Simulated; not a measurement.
# ClFH3OSi2 radical: one molecule under many settings

How do the results and run time of ClFH3OSi2 radical respond when the settings are drawn wide?

The runs use an electronic-structure code, Gaussian basis; the settings change from run to run.

## (1) The geometry

An earlier PBE0-D4 in a triple-zeta def2 set relaxation fixed the geometry.

8 atoms, charge 0, spin multiplicity 2.

Atoms are counted from 1 here; the program's logs count them from 0.

Bond lengths: F1–Si2 1.595 Å, Si2–Cl3 2.047 Å, Si2–O4 1.609 Å, O4–Si5 1.649 Å, Si5–H6 1.483 Å, Si5–H7 1.482 Å, Si5–H8 1.481 Å. Angles: F1–Si2–Cl3 107.7°, F1–Si2–O4 109.0°, Cl3–Si2–O4 109.5°, Si2–O4–Si5 150.3°, O4–Si5–H6 109.6°, O4–Si5–H7 109.3°, O4–Si5–H8 107.6°, H6–Si5–H7 109.9°, H6–Si5–H8 110.1°, H7–Si5–H8 110.3°.

## (2) revPBE/def2-mTZVPP

in.yaml

```yaml
crystal:
  periodic: [false, false, false]
  atoms:
    - {symbol: F, position_ang: [-1.121324, 1.008719, -1.921490]}
    - {symbol: Si, position_ang: [-1.302592, -0.398647, -1.193575]}
    - {symbol: Cl, position_ang: [-0.844233, -1.863547, -2.547729]}
    - {symbol: O, position_ang: [-0.285380, -0.478872, 0.050638]}
    - {symbol: Si, position_ang: [0.697592, 0.262725, 1.147587]}
    - {symbol: H, position_ang: [0.004888, 1.444701, 1.716436]}
    - {symbol: H, position_ang: [1.949421, 0.685613, 0.475405]}
    - {symbol: H, position_ang: [0.993829, -0.717792, 2.216930]}
basis:
  gaussian: {orbitals: def2-mTZVPP}
magnetization: {spin_polarized: true, initial_magnetization: 1}
hamiltonian: {xc: {name: revPBE}}
```

Run with:

```bash
$ dft run in.yaml --threads 4 --pin off --events-out ev --progress --plain --max-ram 10444MiB
```

What it wrote:

```text
Functional definition: revPBE
  name "revPBE"
  cite "Zhang & Yang, Phys. Rev. Lett. 80, 890 (1998) doi:10.1103/PhysRevLett.80.890"
  cite "Perdew, Burke & Ernzerhof, Phys. Rev. Lett. 77, 3865 (1996) doi:10.1103/PhysRevLett.77.3865"
  parameter kappa = 1.245
  parameter beta = 0.06672455060314922
  exchange = pbe_x(kappa = kappa, mu = beta*pi^2/3)
  correlation = pbe_c(beta = beta)
1227 factors; their error is unknown
mean field evaluation 1: about -33081.6342 eV, gradient 5.1e1 eV
mean field evaluation 2: about -33029.1128 eV, gradient 1.2e2 eV
mean field evaluation 4: about -33089.1975 eV, gradient 1.3e1 eV
mean field evaluation 8: about -33089.6999 eV, gradient 2.2e-1 eV
mean field evaluation 16: about -33089.6809 eV, gradient 1.0e-4 eV
mean field -33089.68086209 eV, -1216.0233426906 hartree, gradient 4.1e-5 eV, S^2 0.751840; 0 other end points of the search recorded, 0 dependent functions left out
reference -33089.68091750 eV, -1216.0233447269 hartree; 33, 32 occupied and 111, 112 virtual orbitals, 1227 factors
Total energy: -33089.68091750 eV, -1216.0233447269 hartree
```

Run time: 1.1 s. Hardware: 4 threads of Intel Xeon 6975P-C, shared host.

⟨S²⟩ 0.752.

## (3) B3LYP/aug-pcseg-2

Set apart from the defaults: D4 dispersion.

Changes to in.yaml since step 2:

```diff
@@ -12,4 +12,5 @@
 basis:
-  gaussian: {orbitals: def2-mTZVPP}
+  gaussian: {orbitals: aug-pcseg-2}
 magnetization: {spin_polarized: true, initial_magnetization: 1}
-hamiltonian: {xc: {name: revPBE}}
+hamiltonian: {xc: {name: B3LYP}, dispersion: d4}
+output: {forces: true}
```

Launched as before.

What it wrote:

```text
Functional definition: B3LYP
  name "B3LYP"
  cite "Stephens, Devlin, Chabalowski & Frisch, J. Phys. Chem. 98, 11623 (1994) doi:10.1021/j100096a001"
  cite "Becke, Phys. Rev. A 38, 3098 (1988) doi:10.1103/PhysRevA.38.3098"
  cite "Lee, Yang & Parr, Phys. Rev. B 37, 785 (1988) doi:10.1103/PhysRevB.37.785"
  cite "Vosko, Wilk & Nusair, Can. J. Phys. 58, 1200 (1980) doi:10.1139/p80-159"
  parameter a0 = 0.2
  parameter ax = 0.72
  parameter ac = 0.81
  exchange = (1 - a0 - ax)*slater_x + ax*b88_x + a0*exact_x
  correlation = (1 - ac)*vwn_rpa_c + ac*lyp_c
1594 factors; their error is unknown
mean field evaluation 1: about -33092.6733 eV, gradient 4.8e1 eV
mean field evaluation 2: about -33069.0281 eV, gradient 9.2e1 eV
mean field evaluation 4: about -33099.9115 eV, gradient 7.3e0 eV
mean field evaluation 8: about -33100.1849 eV, gradient 1.2e-1 eV
mean field evaluation 16: about -33100.1850 eV, gradient 3.5e-5 eV
mean field -33100.18495656 eV, -1216.4093610425 hartree, gradient 3.6e-5 eV, S^2 0.751518; 0 other end points of the search recorded, 0 dependent functions left out
the calculation of the forces begins
reference -33100.18529946 eV, -1216.4093736437 hartree; 33, 32 occupied and 278, 279 virtual orbitals, 1594 factors
Total energy: -33100.53748815 eV, -1216.4223163394 hartree
Atom 0 at    -1.121324     1.008719    -1.921490 Å, force     0.028250     0.205037    -0.097926 eV/Å
Atom 1 at    -1.302592    -0.398647    -1.193575 Å, force    -0.186968    -0.023580     0.163847 eV/Å
Atom 2 at    -0.844233    -1.863547    -2.547729 Å, force     0.057141    -0.205305    -0.189705 eV/Å
Atom 3 at    -0.285380    -0.478872     0.050638 Å, force     0.011603    -0.017804     0.011505 eV/Å
Atom 4 at     0.697592     0.262725     1.147587 Å, force     0.141030     0.071500     0.174890 eV/Å
Atom 5 at     0.004888     1.444701     1.716436 Å, force     0.043824    -0.072681    -0.037405 eV/Å
Atom 6 at     1.949421     0.685613     0.475405 Å, force    -0.079508    -0.024514     0.040872 eV/Å
Atom 7 at     0.993829    -0.717792     2.216930 Å, force    -0.015371     0.067348    -0.066079 eV/Å
Dipole moment:     0.039924     0.030631     0.328570 e Å
```

Run time: 7.5 s. Hardware: 4 threads of Intel Xeon 6975P-C, shared host; peak memory 1.4 GiB.

Largest force 0.285 eV/Å, dipole 1.60 D, ⟨S²⟩ 0.752.

## (4) HF/6-31++G**

Changes to in.yaml since step 3:

```diff
@@ -12,5 +12,5 @@
 basis:
-  gaussian: {orbitals: aug-pcseg-2}
+  gaussian: {orbitals: "6-31++G**"}
 magnetization: {spin_polarized: true, initial_magnetization: 1}
-hamiltonian: {xc: {name: B3LYP}, dispersion: d4}
+hamiltonian: {xc: {name: HF}}
 output: {forces: true}
```

Same command.

What it wrote:

```text
Functional definition: HF
  name "HF"
  cite "Fock, Z. Phys. 61, 126 (1930) doi:10.1007/BF01340294"
  parent pbe
  exchange = exact_x
  correlation = 0
1057 factors; integrals over basis functions are off by at most 9.4e-4 eV
mean field evaluation 1: about -33017.7673 eV, gradient 3.1e1 eV
mean field evaluation 2: about -33017.8342 eV, gradient 3.1e1 eV
mean field evaluation 4: about -33022.0708 eV, gradient 2.9e0 eV
mean field evaluation 8: about -33022.1827 eV, gradient 1.9e-1 eV
mean field -33022.18333323 eV, -1213.5428542563 hartree, gradient 3.1e-5 eV, S^2 0.753100; 0 other end points of the search recorded, 0 dependent functions left out
the calculation of the forces begins
reference -33022.18333323 eV, -1213.5428542563 hartree; 33, 32 occupied and 92, 93 virtual orbitals, 1057 factors
Total energy: -33022.18333323 eV, -1213.5428542563 hartree
Atom 0 at    -1.121324     1.008719    -1.921490 Å, force     0.014291    -0.025660     0.012036 eV/Å
Atom 1 at    -1.302592    -0.398647    -1.193575 Å, force     0.019231    -0.050229     0.101288 eV/Å
Atom 2 at    -0.844233    -1.863547    -2.547729 Å, force     0.009194    -0.045085    -0.078827 eV/Å
Atom 3 at    -0.285380    -0.478872     0.050638 Å, force    -0.215204     0.112676    -0.207518 eV/Å
Atom 4 at     0.697592     0.262725     1.147587 Å, force     0.330866     0.084561     0.328589 eV/Å
Atom 5 at     0.004888     1.444701     1.716436 Å, force     0.103820    -0.191655    -0.102144 eV/Å
Atom 6 at     1.949421     0.685613     0.475405 Å, force    -0.216205    -0.061192     0.117674 eV/Å
Atom 7 at     0.993829    -0.717792     2.216930 Å, force    -0.045994     0.176583    -0.171098 eV/Å
Dipole moment:    -0.020445     0.086675     0.434844 e Å
```

Run time: 0.95 s. Hardware: 4 threads of Intel Xeon 6975P-C, shared host.

Largest force 0.474 eV/Å, dipole 2.13 D, ⟨S²⟩ 0.753.

## (5) CAM-B3LYP/cc-pVTZ

This run has multiplicity 4, restricted open-shell orbitals.

Changes to in.yaml since step 4:

```diff
@@ -12,5 +12,5 @@
 basis:
-  gaussian: {orbitals: "6-31++G**"}
-magnetization: {spin_polarized: true, initial_magnetization: 1}
-hamiltonian: {xc: {name: HF}}
+  gaussian: {orbitals: cc-pVTZ}
+magnetization: {spin_polarized: false, initial_magnetization: 3}
+hamiltonian: {xc: {name: CAM-B3LYP}}
 output: {forces: true}
```

The command is unchanged.

What it wrote:

```text
Functional definition: CAM-B3LYP
  name "CAM-B3LYP"
  cite "Yanai, Tew & Handy, Chem. Phys. Lett. 393, 51 (2004) doi:10.1016/j.cplett.2004.06.011"
  cite "Iikura, Tsuneda, Yanai & Hirao, J. Chem. Phys. 115, 3540 (2001) doi:10.1063/1.1383587"
  cite "Becke, Phys. Rev. A 38, 3098 (1988) doi:10.1103/PhysRevA.38.3098"
  cite "Lee, Yang & Parr, Phys. Rev. B 37, 785 (1988) doi:10.1103/PhysRevB.37.785"
  cite "Vosko, Wilk & Nusair, Can. J. Phys. 58, 1200 (1980) doi:10.1139/p80-159"
  parameter alpha = 0.19
  parameter beta = 0.46
  parameter omega = 0.33/bohr
  parameter ac = 0.81
  # Exact exchange under (alpha + beta erf(omega r))/r, Becke's under what is left of 1/r.
  exchange = (1 - alpha - beta)*b88_x + beta*b88_x_sr(omega) + alpha*exact_x + beta*exact_x_lr(omega)
  correlation = (1 - ac)*vwn5_c + ac*lyp_c
1349 factors; their error is unknown
288 factors; integrals over basis functions are off by at most 1.6e-5 eV
mean field evaluation 1: about -33078.8948 eV, gradient 6.5e1 eV
mean field evaluation 2: about -33023.2421 eV, gradient 1.4e2 eV
mean field evaluation 4: about -33083.6838 eV, gradient 2.8e1 eV
mean field evaluation 8: about -33089.2684 eV, gradient 3.7e0 eV
mean field evaluation 16: about -33089.3388 eV, gradient 5.5e-2 eV
mean field evaluation 32: about -33089.4281 eV, gradient 1.9e-5 eV
mean field evaluation 64: about -33089.4108 eV, gradient 7.5e-5 eV
mean field evaluation 96: about -33087.0083 eV, gradient 4.9e0 eV
mean field evaluation 128: about -33089.3966 eV, gradient 7.0e-2 eV
mean field -33089.42806845 eV, -1216.0140526958 hartree, gradient 1.1e-5 eV, S^2 3.750000; 6 other end points of the search recorded, 0 dependent functions left out
the calculation of the forces begins
reference -33089.42820603 eV, -1216.0140577518 hartree; 34, 31 occupied and 170, 173 virtual orbitals, 1349 factors
Total energy: -33089.42820603 eV, -1216.0140577518 hartree
Atom 0 at    -1.121324     1.008719    -1.921490 Å, force     0.032334     0.191286    -0.111240 eV/Å
Atom 1 at    -1.302592    -0.398647    -1.193575 Å, force    -1.181930     0.017580    -1.046934 eV/Å
Atom 2 at    -0.844233    -1.863547    -2.547729 Å, force     0.066722    -0.114507    -0.094631 eV/Å
Atom 3 at    -0.285380    -0.478872     0.050638 Å, force     0.644899    -0.601375     0.232726 eV/Å
Atom 4 at     0.697592     0.262725     1.147587 Å, force    -0.915927     0.192427     3.156868 eV/Å
Atom 5 at     0.004888     1.444701     1.716436 Å, force    -0.055686     0.556170    -0.668024 eV/Å
Atom 6 at     1.949421     0.685613     0.475405 Å, force     1.097631     0.366691    -1.007965 eV/Å
Atom 7 at     0.993829    -0.717792     2.216930 Å, force     0.311956    -0.608272    -0.460799 eV/Å
Dipole moment:     0.019389     0.002137     0.038063 e Å
```

Wall time 26 s (4 threads of Intel Xeon 6975P-C, shared host); peak memory 1.3 GiB.

Largest force 3.293 eV/Å, dipole 0.21 D.

## (6) BHLYP/cc-pVTZ

Changes to in.yaml since step 5:

```diff
@@ -13,4 +13,3 @@
   gaussian: {orbitals: cc-pVTZ}
-magnetization: {spin_polarized: false, initial_magnetization: 3}
-hamiltonian: {xc: {name: CAM-B3LYP}}
-output: {forces: true}
+magnetization: {spin_polarized: true, initial_magnetization: 1}
+hamiltonian: {xc: {name: BHLYP}}
```

Same command.

What it wrote:

```text
Functional definition: BHLYP
  name "BHLYP"
  cite "Becke, J. Chem. Phys. 98, 1372 (1993) doi:10.1063/1.464304"
  cite "Becke, Phys. Rev. A 38, 3098 (1988) doi:10.1103/PhysRevA.38.3098"
  cite "Lee, Yang & Parr, Phys. Rev. B 37, 785 (1988) doi:10.1103/PhysRevB.37.785"
  parameter a = 0.5
  exchange = (1 - a)*b88_x + a*exact_x
  correlation = lyp_c
1505 factors; their error is unknown
mean field evaluation 1: about -33091.0227 eV, gradient 3.9e1 eV
mean field evaluation 2: about -33088.5062 eV, gradient 4.8e1 eV
mean field evaluation 4: about -33095.7078 eV, gradient 2.3e0 eV
mean field evaluation 8: about -33095.7268 eV, gradient 4.8e-2 eV
mean field evaluation 16: about -33096.0704 eV, gradient 7.4e-5 eV
mean field -33096.07039524 eV, -1216.2581537027 hartree, gradient 7.4e-5 eV, S^2 0.752421; 0 other end points of the search recorded, 0 dependent functions left out
reference -33096.07058815 eV, -1216.2581607923 hartree; 33, 32 occupied and 171, 172 virtual orbitals, 1505 factors
Total energy: -33096.07058815 eV, -1216.2581607923 hartree
```

It took 2.5 s on 4 threads of Intel Xeon 6975P-C, shared host; peak memory 0.8 GiB.

⟨S²⟩ 0.752.

(Part 1 of 2 ends here.)
